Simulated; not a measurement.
# MoPt2: guest atoms put in, part 2 of 2

This session takes MoPt2 and sets out to put H on empty sites and find the uptake energy and the swelling.

DFT PBE, scalar-relativistic, plane waves, PAW.

## (7) More of the same log: 2 H put on empty site 2 of 1 host cells, relaxed

Output, continued (excerpt; [...] marks lines left out):

```text
SCF iter   5: F=-30033.510776 eV  HF=-30033.510776 eV  |F-HF|=3.09e-9  |Δ(HF+E_count)|=   1.49e-8  Δρ=4.00e-6  dr2=7.70e-9  ethr=1.92e-10  ⟨swp⟩=2.4  Hψ=14406  notcnv=0
[...]
relax step   5: F+E_penalty+E_count = -30033.51077578 eV  Δ(F+E_penalty+E_count) = -6.034e-4 eV  max|allowed force component| = 6.691e-3 eV/Å  Δτ_max = 0.0022 Å  P = -0.214 GPa  Ω = 51.951 Å³  energy of the carried Pulay correction = -1.263e-4 eV  (6 SCF iters, dr2 threshold 5.00e-7 eV, accepted)
[...]
relax step   6: F+E_penalty+E_count = -30033.51126686 eV  Δ(F+E_penalty+E_count) = -4.911e-4 eV  max|allowed force component| = 3.866e-3 eV/Å  Δτ_max = 0.0078 Å  P = -0.012 GPa  Ω = 51.928 Å³  energy of the carried Pulay correction = -1.063e-4 eV  (6 SCF iters, dr2 threshold 5.00e-7 eV, accepted)
[...]
        0.000000       0.004050       0.000000
        0.000000       0.000000      -0.033900
  P = ⅓ Tr σ = -0.0085 GPa (-0.085 kbar)
--- Band table (eV; the first three rows and the last of 280) ---
[...]
--- Relaxed structure (6 steps of the walk, 6 accepted, 1 SCFs on fresh bases) ---
  F+E_penalty+E_count = -30033.51128583 eV   max|allowed force component| = 3.838e-3 eV/Å   (the final SCF, on the basis selected at the relaxed cell)
  cell:  # Å, volume = 51.9280 Å³
    - [-1.5006127137079512, 2.016925703732446, 4.289267861307205]
    - [1.5006127137079512, -2.016925703732446, 4.289267861307205]
    - [1.5006127137079512, 2.016925703732446, -4.289267861307205]
  atoms:
    - { symbol: Mo, position: [1.2086464322904874e-19, 1.0, 1.0] }
    - { symbol: Pt, position: [0.6610836619179709, 0.6610836619179709, 1.0] }
    - { symbol: Pt, position: [0.33891633808202914, 0.33891633808202914, 1.0] }
    - { symbol: H, position: [0.8635100876573942, 0.3635100876573942, 0.5] }
    - { symbol: H, position: [0.13648991234260574, 0.6364899123426058, 0.5] }
```

Wall time 82 s (2 threads of Arm Neoverse V1, shared host); peak memory 0.62 GiB.

Relaxation path:

```csv
step,energy from step 1 (eV/cell),largest force component (eV/Å),pressure (GPa),volume (Å³)
1,0.0000,0.0647,0.00,51.81
2,-0.0035,0.0415,-0.39,51.93
3,-0.0049,0.0266,0.84,51.71
4,-0.0058,0.0197,-0.21,51.95
5,-0.0064,0.0067,-0.21,51.95
6,-0.0069,0.0039,-0.01,51.93
7,-0.0069,0.0038,-0.01,51.93
```

Step 1 is the start. Step 7 repeats the geometry before on a plane-wave basis chosen anew for that cell, so the energy can jump there without any move; the table keeps such jumps.

| input's cell | before | after | change |
| --- | --- | --- | --- |
| a (Å) | 5.005 | 4.972 | -0.7 % |
| b (Å) | 5.005 | 4.972 | -0.7 % |
| c (Å) | 5.005 | 4.972 | -0.7 % |
| α (°) | 145.93 | 144.86 | -1.06° |
| β (°) | 131.87 | 132.13 | +0.26° |
| γ (°) | 60.28 | 60.75 | +0.47° |
| volume (Å³/atom) | 10.36 | 10.39 | +0.2 % |

The largest move, 0.06 Å, apart from the change of the cell, is shared by several atoms, H5 among them.

## (8) A run with other settings

File input.yaml:

```yaml
crystal:
  lattice:
    - [-1.5006127137, 2.0169257037, 4.2892678613]
    - [1.5006127137, -2.0169257037, 4.2892678613]
    - [1.5006127137, 2.0169257037, -4.2892678613]
  atoms:
    - { symbol: Mo, position: [0.0, 1.0, 1.0] }
    - { symbol: Pt, position: [0.6610836619, 0.6610836619, 1.0] }
    - { symbol: Pt, position: [0.3389163381, 0.3389163381, 1.0] }
    - { symbol: H, position: [0.8635100877, 0.3635100877, 0.5] }
    - { symbol: H, position: [0.1364899123, 0.6364899123, 0.5] }
basis:
  ecutwfc: 420
  ecutrho_ratio: 1
kpoints:
  mp_grid: { grid: [12, 12, 12] }
hamiltonian:
  xc: pbe
scf:
  occupations: { method: gaussian, width: 0.1 }
  max_iter: 75
output:
  forces: true
  eigenvalues: true
  stress: true
```

Command:

```console
$ dft run input.yaml --threads 2 --pin off --max-ram 5120MiB --backend cpu --events-out ev --progress --plain --runs-dir out
```

The program printed (excerpt; [...] marks lines left out):

```text
Warning: basis.ecutrho_ratio = 1 (ecutrho = 420 eV) is below the records' recommended 1680 eV
settings of this run that can trade accuracy for cost: basis.ecutrho_ratio < 4. Do not mix this run's numbers with those of runs without the same settings; the input reference describes each key
Warning: RAYON_NUM_THREADS=2 ignored (pool sized by the plan → 2); use --threads N
[...]
Pseudopotentials: kind: paw
Pseudopotential: Mo, paw, valence charge 14, recommended cutoff 420 eV (normal), Mo.paw
Pseudopotential: Pt, paw, valence charge 18, recommended cutoff 420 eV (normal), Pt.paw
Pseudopotential: H, paw, valence charge 1, recommended cutoff 420 eV (normal), H.paw
Functional definition: PBE
[...]
Crystal: 5 atoms, lattice volume = 51.928 Å³
Basis set: ecut = 420 eV, 1013 PW (Γ), FFT grids on a1+a3, a2+a3, a3, exchange–correlation on 48×40×60 points (8 copies of the dense FFT grid, shifted against one another)
[...]
SCF converged after 6 iterations
Free energy (F): -30033.774000 eV
[...]
E sigma→0 (E₀):  -30033.765820 eV
Entropy (-TS):   -0.016359 eV (-3.272 meV/atom)
Fermi energy:    20.780527 eV
[...]
--- Forces (eV/Å), atoms counted from 1 ---
  atom   1  Mo    -0.00000000    -0.00000000    -0.00000000
  atom   2  Pt     0.00000000    -0.00000000    -0.06104723
  atom   3  Pt    -0.00000000     0.00000000     0.06104723
  atom   4  H      0.00000000     0.00000000     0.08126831
  atom   5  H     -0.00000000    -0.00000000    -0.08126831
[...]
--- Stress (GPa, compression-positive) ---
        5.335219      -0.000000       0.000000
       -0.000000       3.996410      -0.000000
        0.000000      -0.000000       4.931418
  P = ⅓ Tr σ = 4.7543 GPa (47.543 kbar)
--- Band table (eV; the first three rows and the last of 280) ---
[...]
settings of this run that can trade accuracy for cost: basis.ecutrho_ratio < 4. Do not mix this run's numbers with those of runs without the same settings; the input reference describes each key
```

It took 16 s on 2 threads of Arm Neoverse V1, shared host; peak memory 0.63 GiB.

## (9) Can this result be trusted?

The run converged and reported no error, with warnings (cutoff below recommended). Its log warns: «basis.ecutrho_ratio = 1 (ecutrho = 420 eV) is below the records' recommended 1680 eV»

The suspect setting: basis.ecutrho_ratio is 1. The density cutoff must be at least four times the energy cutoff of the waves.

The way back: delete basis.ecutrho_ratio (the default then holds).

```csv
run,ending,energy change,pressure (GPa),gap (eV),force (eV/Å),cycles,time
step 6,converged,0,0.0,0.00,0.00,-,82 s
altered,converged,-52.5 meV/atom,4.8,0.00,0.08,6,16 s
```

Changing the numerical grids moves the energy by -52.5 meV/atom, and the pressure goes from 0.0 to 4.8 GPa and the largest force goes from 0.00 to 0.08 eV/Å. The log warns that the cutoff is under what these potentials recommend, so the shift holds truncation error.

## (10) Comparison

Reference energies from separate runs at this level: half an H2 molecule -15.872 eV an atom. All energies are at zero smearing, without zero-point or thermal terms. Rows of cases run before this session are included.

```csv
case,formula,energy (eV/cell),energy per guest taken up (eV),ΔV (%),Δ of the computed cell's vectors (%),space group,gap (eV)
1 H put on empty site 1 in one host cell,MoHPt2,-30018.1777,0.86,+5.8,+0.7 +0.7 +0.7,Immm,0
2 H put on empty site 2 in one host cell,MoH2Pt2,-30033.5031,0.71,+12.5,+2.9 +2.9 +2.9,Immm,0
```

Surroundings of the first guest after relaxing: case 1, 6 host atoms (MoPt) from 2.01 Å; case 2, 4 host atoms (MoPt) from 1.90 Å.

## (11) Outcome

The summary covers parts 1 to 2.

| quantity | value |
| --- | --- |
| 1 H put on empty site 1 in one host cell | 0.86 eV, volume +5.8 %, gap 0 eV |
| 2 H put on empty site 2 in one host cell | 0.71 eV, volume +12.5 %, gap 0 eV |
| step 8, run with ecutrho_ratio 1 (against step 6) | converged, 6 SCF cycles; not a sound result |

Uptake of H from half an H2 molecule is unfavourable in every case, by 0.71 eV at least, with the volume changing by +12.5 %. Zero-point motion, left out here, shifts hydrogen's energies by up to about a tenth of an eV and can change the order of sites. The runs treat Pt without spin-orbit coupling.
